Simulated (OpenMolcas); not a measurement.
# Rh²⁺ among point charges: CASSCF and CASPT2 levels and susceptibility, part 2 of 2

Aim: the splitting of the states of Rh²⁺ in the field of 8 point charges, its lowest levels with spin-orbit coupling and its magnetic susceptibility.

OpenMolcas 26.06; ANO-RCC-VDZP, DKH2, active space 7 electrons in 5 orbitals (4d), orbitals: per spin and parity. Surroundings: 8 point charges of -0.6 e arranged as a cube (Oh), 1.89 Å from the ion.

## 5. State interaction with spin-orbit coupling

a.inp reads:

```
&RASSI
NrOfJobIphs=2 10 40
1 2 3 4 5 6 7 8 9 10
1 2 3 4 5 6 7 8 9 10 11 12 13 14 15 16 17 18 19 20 21 22 23 24 25 26 27
28 29 30 31 32 33 34 35 36 37 38 39 40
IphNames
JOB001
JOB002
EJob
SpinOrbit
DIPRint=1.0
SOCoupling=1000.0
Subsets=2
Property=9
'ANGMOM' 1 'ANGMOM' 2 'ANGMOM' 3 'MLTPL  1' 1 'MLTPL  1' 2 'MLTPL  1' 3
'AMFI' 1 'AMFI' 2 'AMFI' 3
SOProperty=3
'ANGMOM' 1 'ANGMOM' 2 'ANGMOM' 3
```

Launch:

```sh
OMP_NUM_THREADS=1 MOLCAS_MEM=1689 MOLCAS_PROJECT=a pymolcas a.inp > a.log
```

The program printed:

```text
SPIN-FREE ENERGIES:
  (Shifted by EMIN (a.u.) =      -4782.3337391290)

 SF State       Relative EMIN(au)   Rel lowest level(eV)    D:o, cm**(-1)      L_eff

     1             0.0000000000        0.0000000000              0.0000         3.0
     2             0.0190506827        0.5183954864           4181.1416         3.0
     3             0.0190506827        0.5183954864           4181.1416         3.0
     4             0.0190506827        0.5183954864           4181.1416         3.0
     5             0.0332097047        0.9036821009           7288.6877         3.0
     6             0.0332097047        0.9036821009           7288.6877         3.0
     7             0.0332097047        0.9036821009           7288.6877         3.0
    11             0.0736546919        2.0042462703          16165.3364         4.0
    12             0.0736546919        2.0042462703          16165.3364         4.0
    13             0.0763511636        2.0776210027          16757.1435         4.1
    14             0.0763511636        2.0776210027          16757.1435         4.1
    15             0.0763511636        2.0776210027          16757.1435         4.1
    16             0.0838494189        2.2816589255          18402.8203         4.0
     8             0.0846389963        2.3031444196          18576.1125         1.1
     9             0.0846389963        2.3031444196          18576.1125         1.1
    10             0.0846389963        2.3031444196          18576.1125         1.1
    17             0.0867882464        2.3616284949          19047.8184         3.8
    18             0.0867882464        2.3616284949          19047.8184         3.8
    19             0.0867882464        2.3616284949          19047.8184         3.8
    20             0.0991298493        2.6974606166          21756.4871         4.5
    21             0.0991298493        2.6974606166          21756.4871         4.5
    22             0.0991298493        2.6974606166          21756.4871         4.5
    23             0.0995850140        2.7098462803          21856.3842         4.0
    24             0.0995850140        2.7098462803          21856.3842         4.0
    25             0.0995850140        2.7098462803          21856.3842         4.0
    26             0.1078425372        2.9345449325          23668.7011         4.0
    27             0.1078425372        2.9345449325          23668.7011         4.0
    28             0.1116749816        3.0388310576          24509.8254         3.2
    29             0.1116749816        3.0388310576          24509.8254         3.2
    30             0.1116749816        3.0388310576          24509.8254         3.2
    31             0.1170547154        3.1852210724          25690.5405         4.8
    32             0.1170547154        3.1852210724          25690.5405         4.8
    33             0.1170547154        3.1852210724          25690.5405         4.8
    34             0.1207383369        3.2854575188          26499.0020         3.0
    35             0.1207383369        3.2854575188          26499.0020         3.0
    36             0.1207383369        3.2854575188          26499.0020         3.0
    37             0.1327087065        3.6111878698          29126.1944         3.5
    38             0.1327087065        3.6111878698          29126.1944         3.5
    39             0.1639499178        4.4613045393          35982.8478         3.0
    40             0.1659738998        4.5163798953          36427.0605         3.0
Eigenvalues of complex Hamiltonian:
   -----------------------------------
  (Shifted by EMIN (a.u.) =      -4782.3337391290)

 SO State       Relative EMIN(au)   Rel lowest level(eV)    D:o, cm**(-1)     J-value

     1            -0.0035964493        0.0000000000              0.0000         3.2
     2            -0.0035964493        0.0000000000              0.0000         3.3
     3            -0.0035964493        0.0000000000              0.0000         3.3
     4            -0.0035964493        0.0000000000              0.0000         3.2
     5             0.0128259337        0.4468758062           3604.2964         3.0
     6             0.0128259337        0.4468758062           3604.2964         3.0
     7             0.0128259337        0.4468758062           3604.2964         3.8
     8             0.0128259337        0.4468758062           3604.2964         3.8
     9             0.0154481527        0.5182300207           4179.8070         3.2
    10             0.0154481527        0.5182300207           4179.8070         3.2
    11             0.0195425674        0.6296447191           5078.4271         2.6
    12             0.0195425674        0.6296447191           5078.4271         2.6
    13             0.0195425674        0.6296447191           5078.4271         2.6
    14             0.0195425674        0.6296447191           5078.4271         2.5
    15             0.0205049420        0.6558322677           5289.6440         2.6
    16             0.0205049420        0.6558322677           5289.6440         2.6
    17             0.0260392387        0.8064281512           6504.2817         3.2
    18             0.0260392387        0.8064281512           6504.2817         3.2
    19             0.0318297494        0.9639959753           7775.1519         2.6
    20             0.0318297494        0.9639959753           7775.1519         2.5
    21             0.0318297494        0.9639959752           7775.1519         2.6
    22             0.0318297494        0.9639959753           7775.1519         2.5
    23             0.0369206475        1.1025263703           8892.4749         2.1
    24             0.0369206475        1.1025263703           8892.4749         2.1
    25             0.0390398594        1.1601930634           9357.5881         1.4
    26             0.0390398594        1.1601930634           9357.5881         1.8
    27             0.0390398594        1.1601930634           9357.5881         1.8
    28             0.0390398594        1.1601930634           9357.5881         1.4
    29             0.0704308768        2.0143861627          16247.1201         3.2
    30             0.0704308768        2.0143861627          16247.1201         3.2
    31             0.0704308768        2.0143861627          16247.1201         3.9
    32             0.0704308768        2.0143861627          16247.1201         3.9
    33             0.0712220904        2.0359161821          16420.7714         3.5
    34             0.0712220904        2.0359161821          16420.7714         3.5
    35             0.0763394260        2.1751659755          17543.8967         2.3
    36             0.0763394260        2.1751659755          17543.8967         2.3
    37             0.0763394260        2.1751659755          17543.8967         2.4
    38             0.0763394260        2.1751659755          17543.8967         2.4
    39             0.0805515273        2.2897830911          18468.3461         1.9
    40             0.0805515273        2.2897830911          18468.3461         2.4
    41             0.0805515273        2.2897830911          18468.3461         2.3
Weights of the five most important spin-orbit-free states for each spin-orbit state.

 SO State  Total energy (au)           Spin-free states, spin, and weights
 -------------------------------------------------------------------------------------------------------
    1        -0.003596       1 1.5  0.8764    4 1.5  0.0509    3 1.5  0.0462    2 1.5  0.0127   18 0.5  0.0059
    2        -0.003596       1 1.5  0.8764    3 1.5  0.0609    4 1.5  0.0248    2 1.5  0.0241   19 0.5  0.0047
    3        -0.003596       1 1.5  0.8764    4 1.5  0.0549    2 1.5  0.0472    3 1.5  0.0077   17 0.5  0.0040
    4        -0.003596       1 1.5  0.8764    2 1.5  0.0625    3 1.5  0.0315    4 1.5  0.0157   19 0.5  0.0054
    5         0.012826       4 1.5  0.4020    2 1.5  0.2174    3 1.5  0.2093    7 1.5  0.0637    6 1.5  0.0538
    6         0.012826       4 1.5  0.4012    2 1.5  0.2238    3 1.5  0.2038    7 1.5  0.0650    6 1.5  0.0579
    7         0.012826       3 1.5  0.3450    2 1.5  0.3340    4 1.5  0.1498    5 1.5  0.0685    6 1.5  0.0448
    8         0.012826       3 1.5  0.3469    2 1.5  0.3299    4 1.5  0.1520    5 1.5  0.0738    6 1.5  0.0398
    9         0.015448       2 1.5  0.2825    3 1.5  0.2825    4 1.5  0.2825    7 1.5  0.0457    5 1.5  0.0457
   10         0.015448       2 1.5  0.2825    3 1.5  0.2825    4 1.5  0.2825    7 1.5  0.0457    5 1.5  0.0457
   11         0.019543       4 1.5  0.4368    3 1.5  0.1970    2 1.5  0.1241    1 1.5  0.1097    7 1.5  0.0439
   12         0.019543       2 1.5  0.3232    4 1.5  0.3132    3 1.5  0.1216    1 1.5  0.1097    7 1.5  0.0534
```

These steps took 11 s in all on 1 thread of Arm Neoverse V1, shared host.

States without spin-orbit coupling:

```csv
state,degeneracy,E (cm-1),free-ion L (%)
4A2,1,0,F (100)
4T2,3,4181,F (100)
4T1,3,7289,F (98)
2E,2,16165,G (78)
2T1,3,16757,G (71)
2A1,1,18403,G (100)
4T1,3,18576,P (98)
2T2,3,19048,G (90)
2T2,3,21756,H (78)
2T1,3,21856,H (56)
2E,2,23669,H (56)
2T1,3,24510,P (58)
2T1,3,25691,H (85)
2T2,3,26499,D (71)
2E,2,29126,D (49)
2A2,1,35983,F (100)
2T2,3,36427,F (98)
2T1,3,37547,F (97)
2E,2,55245,D (100)
2T2,3,55656,D (98)
```

With spin-orbit coupling:

```
E (cm-1)  Degeneracy  Label  2S+1               g
     0.0           4     Γ8     4                
    3604           4     Γ8     4                
    4180           2     Γ6     4  0.17 0.17 0.17
    5078           4     Γ8     4                
    5290           2     Γ7     4  3.66 3.66 3.66
    6504           2     Γ6     4  1.79 1.79 1.79
    7775           4     Γ8     4                
    8892           2     Γ7     4  1.71 1.71 1.71
    9358           4     Γ8     4                
   16247           4     Γ8     2                
   16421           2     Γ6     2  2.83 2.83 2.83
   17544           4     Γ8     2                
   18468           4     Γ8     4                
   18573           2     Γ7     4  2.58 2.58 2.58
   18991           4     Γ8     2                
   19199           4     Γ8     2                
   19593           2     Γ6     2  1.03 1.03 1.03
   20118           2     Γ6     4  0.67 0.67 0.67
   20554           2     Γ7     2  1.83 1.83 1.83
   21993           2     Γ7     2  3.28 3.28 3.28
   22274           4     Γ8     2                
   23089           4     Γ8     2                
   23902           2     Γ6     2  0.27 0.27 0.27
   24321           4     Γ8     2
```

Principal g values are given for doublets only; a zero marks a field direction without first-order Zeeman splitting.

Powder χT (cm³ K/mol): 3.24 at 2 K, 3.24 at 5 K, 3.24 at 10 K, 3.25 at 20 K, 3.26 at 50 K, 3.28 at 100 K, 3.31 at 150 K, 3.33 at 200 K, 3.35 at 250 K, 3.38 at 300 K.

A ligand-field fit to the states below 45000 cm-1 gives 10Dq = -3986 cm-1, B = 884 cm-1 and C = 3505 cm-1 (C/B = 3.97), with a deviation of 84 cm-1.

Orbitals of the lowest block (energies include the constant potential of the surroundings):

| shell | space | energy (hartree) | mean occupation | ⟨r²⟩ (bohr²) |
| --- | --- | --- | --- | --- |
| 1s | inactive | -856.8816 | 2.000 | 0.00140 |
| 2s | inactive | -126.7713 | 2.000 | 0.0236 |
| 2p | inactive | -113.3796 | 6.000 | 0.0187 |
| 3s | inactive | -23.4971 | 2.000 | 0.173 |
| 3p | inactive | -18.9663 | 6.000 | 0.175 |
| 3d | inactive | -11.7032 | 10.000 | 0.163 |
| 4s | inactive | -3.1688 | 2.000 | 1.10 |
| 4p | inactive | -1.7890 | 6.000 | 1.34 |
| 4d | RAS2 |  | 7.000 | 2.61 |

## 6. CASPT2: IPEA 0.25, imaginary shift 0.1 (closed shells correlated: 4s 4p)

a.inp reads:

```
>>> COPY JOB001 $Project.JobIph
&CASPT2
Multistate=10 1 2 3 4 5 6 7 8 9 10
NoMult
Frozen=8 6
IPEA=0.25
Imaginary=0.1
MaxIter=60
WThr=0.0 0.3 0.05
PrWF=0.5
NoMix
>>> COPY JOB002 $Project.JobIph
&CASPT2
Multistate=40 1 2 3 4 5 6 7 8 9 10 11 12 13 14 15 16 17 18 19 20 21 22
23 24 25 26 27 28 29 30 31 32 33 34 35 36 37 38 39 40
NoMult
Frozen=8 6
IPEA=0.25
Imaginary=0.1
MaxIter=60
WThr=0.0 0.3 0.05
PrWF=0.5
NoMix
```

The program printed:

```text
Orbital specifications:
      -----------------------

      Symmetry species                           1   2
                                                ag  au
      Frozen orbitals                            8   6
      Inactive orbitals                          1   3
      Active orbitals                            5   0
      Secondary orbitals                         7  13
      Deleted orbitals                           0   0
      Number of basis functions                 21  22
Type of calculation                        SS-CASPT2
      Fock operator                              state-specific
      IPEA shift                                 0.25
      Real shift                                 0.00
      Imaginary shift                            0.10
      The input orbitals will be transformed to quasi-canonical
Reference energy:       -4782.3337391290
      E2 (Non-variational):      -0.3268406980
      Shift correction:          -0.0001819940
      E2 (Variational):          -0.3270226920
      Total energy:           -4782.6607618210
      Residual norm:              0.0000000479
      Reference weight:           0.93263
      Contributions to the CASPT2 correlation energy
      Active & Virtual Only:         -0.1344869964
      One Inactive Excited:          -0.1370459717
      Two Inactive Excited:          -0.0553077299
Reference energy:       -4782.3146884463
      E2 (Non-variational):      -0.3282316309
      Shift correction:          -0.0001909055
      E2 (Variational):          -0.3284225365
      Total energy:           -4782.6431109827
      Residual norm:              0.0000000702
      Reference weight:           0.93161
      Contributions to the CASPT2 correlation energy
      Active & Virtual Only:         -0.1355085541
      One Inactive Excited:          -0.1372332472
      Two Inactive Excited:          -0.0554898297
::    CASPT2 Root  1     Total energy:  -4782.66076182
::    CASPT2 Root  2     Total energy:  -4782.64311098
::    CASPT2 Root  3     Total energy:  -4782.64301250
::    CASPT2 Root  4     Total energy:  -4782.64253677
::    CASPT2 Root  5     Total energy:  -4782.62570036
::    CASPT2 Root  6     Total energy:  -4782.62616786
::    CASPT2 Root  7     Total energy:  -4782.62664135
::    CASPT2 Root  8     Total energy:  -4782.58526650
::    CASPT2 Root  9     Total energy:  -4782.58530982
::    CASPT2 Root 10     Total energy:  -4782.58557827
Orbital specifications:
      -----------------------

      Symmetry species                           1   2
                                                ag  au
      Frozen orbitals                            8   6
      Inactive orbitals                          1   3
      Active orbitals                            5   0
      Secondary orbitals                         7  13
      Deleted orbitals                           0   0
      Number of basis functions                 21  22
Type of calculation                        SS-CASPT2
      Fock operator                              state-specific
      IPEA shift                                 0.25
      Real shift                                 0.00
      Imaginary shift                            0.10
      The input orbitals will be transformed to quasi-canonical
Reference energy:       -4782.2600844371
      E2 (Non-variational):      -0.3334966560
      Shift correction:          -0.0001950093
      E2 (Variational):          -0.3336916653
      Total energy:           -4782.5937761024
      Residual norm:              0.0000008913
      Reference weight:           0.93063
      Contributions to the CASPT2 correlation energy
      Active & Virtual Only:         -0.1369970746
      One Inactive Excited:          -0.1398892826
      Two Inactive Excited:          -0.0566102988
Reference energy:       -4782.2600844371
      E2 (Non-variational):      -0.3331032080
      Shift correction:          -0.0001920117
      E2 (Variational):          -0.3332952197
      Total energy:           -4782.5933796568
      Residual norm:              0.0000008879
      Reference weight:           0.93087
      Contributions to the CASPT2 correlation energy
      Active & Virtual Only:         -0.1369175472
      One Inactive Excited:          -0.1395747303
      Two Inactive Excited:          -0.0566109305
::    CASPT2 Root  1     Total energy:  -4782.59377610
::    CASPT2 Root  2     Total energy:  -4782.59337966
::    CASPT2 Root  3     Total energy:  -4782.59127718
::    CASPT2 Root  4     Total energy:  -4782.59124668
::    CASPT2 Root  5     Total energy:  -4782.59126734
::    CASPT2 Root  6     Total energy:  -4782.58430839
::    CASPT2 Root  7     Total energy:  -4782.58159491
::    CASPT2 Root  8     Total energy:  -4782.58154340
::    CASPT2 Root  9     Total energy:  -4782.58143831
::    CASPT2 Root 10     Total energy:  -4782.56956103
::    CASPT2 Root 11     Total energy:  -4782.56940327
::    CASPT2 Root 12     Total energy:  -4782.56956090
::    CASPT2 Root 13     Total energy:  -4782.56962844
::    CASPT2 Root 14     Total energy:  -4782.56961320
::    CASPT2 Root 15     Total energy:  -4782.56987566
::    CASPT2 Root 16     Total energy:  -4782.56216036
::    CASPT2 Root 17     Total energy:  -4782.56196421
::    CASPT2 Root 18     Total energy:  -4782.56103398
::    CASPT2 Root 19     Total energy:  -4782.56083641
::    CASPT2 Root 20     Total energy:  -4782.56101746
::    CASPT2 Root 21     Total energy:  -4782.54778810
::    CASPT2 Root 22     Total energy:  -4782.54779852
::    CASPT2 Root 23     Total energy:  -4782.54786974
::    CASPT2 Root 24     Total energy:  -4782.54810235
::    CASPT2 Root 25     Total energy:  -4782.54922322
::    CASPT2 Root 26     Total energy:  -4782.54952718
::    CASPT2 Root 27     Total energy:  -4782.53058273
::    CASPT2 Root 28     Total energy:  -4782.53066896
::    CASPT2 Root 29     Total energy:  -4782.51512121
::    CASPT2 Root 30     Total energy:  -4782.51245740
```

This run: 3.7 s of run time, 1 thread of Arm Neoverse V1, shared host.

SS-CASPT2: lowest energy less the reference's lowest, -0.3270 hartree; reference weights 0.925 to 0.933.

Spin-free states, with their symmetry labels:

| state | degeneracy | E (cm-1) | free-ion L (%) |
| --- | --- | --- | --- |
| 4A2 | 1 | 0 | F (100) |
| 4T2 | 3 | 3923 | F (100) |
| 4T1 | 3 | 7592 | F (98) |
| 2E | 2 | 14745 | G (78) |
| 2T1 | 3 | 15253 | G (71) |
| 4T1 | 3 | 16543 | P (98) |
| 2A1 | 1 | 16780 | G (100) |
| 2T2 | 3 | 17390 | G (90) |
| 2T1 | 3 | 19984 | H (56) |
| 2T2 | 3 | 20028 | H (78) |
| 2E | 2 | 21662 | H (56) |
| 2T1 | 3 | 21903 | P (58) |
| 2T2 | 3 | 24540 | D (71) |
| 2T1 | 3 | 24788 | H (85) |
| 2E | 2 | 28562 | D (49) |
| 2A2 | 1 | 31964 | F (100) |
| 2T2 | 3 | 32559 | F (98) |
| 2T1 | 3 | 33815 | F (97) |
| 2E | 2 | 48998 | D (100) |
| 2T2 | 3 | 49775 | D (98) |

With spin-orbit coupling:

| E (cm-1) | Degeneracy | Label | 2S+1 | g |
| --- | --- | --- | --- | --- |
| 0 | 4 | Γ8 | 4 |  |
| 3440 | 4 | Γ8 | 4 |  |
| 4010 | 2 | Γ6 | 4 | 0.31 0.31 0.31 |
| 4930 | 4 | Γ8 | 4 |  |
| 5090 | 2 | Γ7 | 4 | 3.59 3.59 3.59 |
| 6740 | 2 | Γ6 | 4 | 2.26 2.26 2.26 |
| 8010 | 4 | Γ8 | 4 |  |
| 9170 | 2 | Γ7 | 4 | 1.64 1.64 1.64 |
| 9610 | 4 | Γ8 | 4 |  |
| 14850 | 4 | Γ8 | 2 |  |
| 14970 | 2 | Γ6 | 2 | 2.90 2.90 2.90 |
| 15830 | 4 | Γ8 | 2 |  |
| 16500 | 4 | Γ8 | 4 |  |
| 16600 | 2 | Γ7 | 4 | 2.59 2.59 2.59 |
| 17290 | 4 | Γ8 | 2 |  |
| 17560 | 4 | Γ8 | 2 |  |
| 17760 | 2 | Γ6 | 4 | 2.10 2.10 2.10 |
| 18400 | 2 | Γ6 | 2 | 0.48 0.48 0.48 |
| 18940 | 2 | Γ7 | 2 | 1.84 1.84 1.84 |
| 20310 | 2 | Γ7 | 2 | 3.29 3.29 3.29 |
| 20460 | 4 | Γ8 | 2 |  |
| 21380 | 4 | Γ8 | 2 |  |
| 22110 | 4 | Γ8 | 2 |  |
| 22140 | 2 | Γ6 | 2 | 0.17 0.17 0.17 |

Powder χT (cm³ K/mol): 3.29 at 2 K, 3.29 at 5 K, 3.29 at 10 K, 3.30 at 20 K, 3.31 at 50 K, 3.34 at 100 K, 3.36 at 150 K, 3.39 at 200 K, 3.41 at 250 K, 3.44 at 300 K.

## 7. The methods side by side

A. CASSCF
B. SS-CASPT2, IPEA 0.25, imaginary shift 0.1 (closed shells correlated: 4s 4p)

```csv
method,ground state,first state of that spin (cm-1),first gap with spin-orbit (cm-1),χT at 300 K
A,4A2,4T2 4181,3604.3,3.38
B,4A2,4T2 3923,3437.7,3.44
```

## 8. What came out

This closing draws on all 2 parts.

| quantity | value |
| --- | --- |
| method | SS-CASPT2, IPEA 0.25, imaginary shift 0.1 (closed shells correlated: 4s 4p) |
| spin-free ground state | 4A2, 1-fold in its orbital part |
| first state of the same spin within the active space | 4T2 at 3920 cm⁻¹ |
| lowest level | 4-fold Γ8 |
| next level | 3437.7 cm⁻¹ |
| χT at 300 K | 3.44 cm³ K/mol |
| effective moment at 300 K | 5.24 μB |

Cost by method:

```
                                              method  time of its own steps  time with the reference
                                           A. CASSCF                   11 s                     11 s
B. SS-CASPT2, IPEA 0.25, imaginary shift 0.1, +4s 4p                  3.7 s                     14 s
```

Times are of one thread on a shared host.

**Reading.** The spin-free ground state (4A2) comes to 100 % from free-ion F terms and keeps the highest spin of the shell. χT at 300 K is 3.44, against 1.88 cm³ K/mol for the spin alone, so orbital moment adds to it. CASPT2 does not keep the components of a term degenerate, and the means are used. The field of point charges can differ much from that of real complexes. With metal d orbitals alone active, the gaps between spin states are rough; where two lie within a few thousand cm-1, their order is open. Point charges carry no covalency, so the field is a model and not that of real ligands.
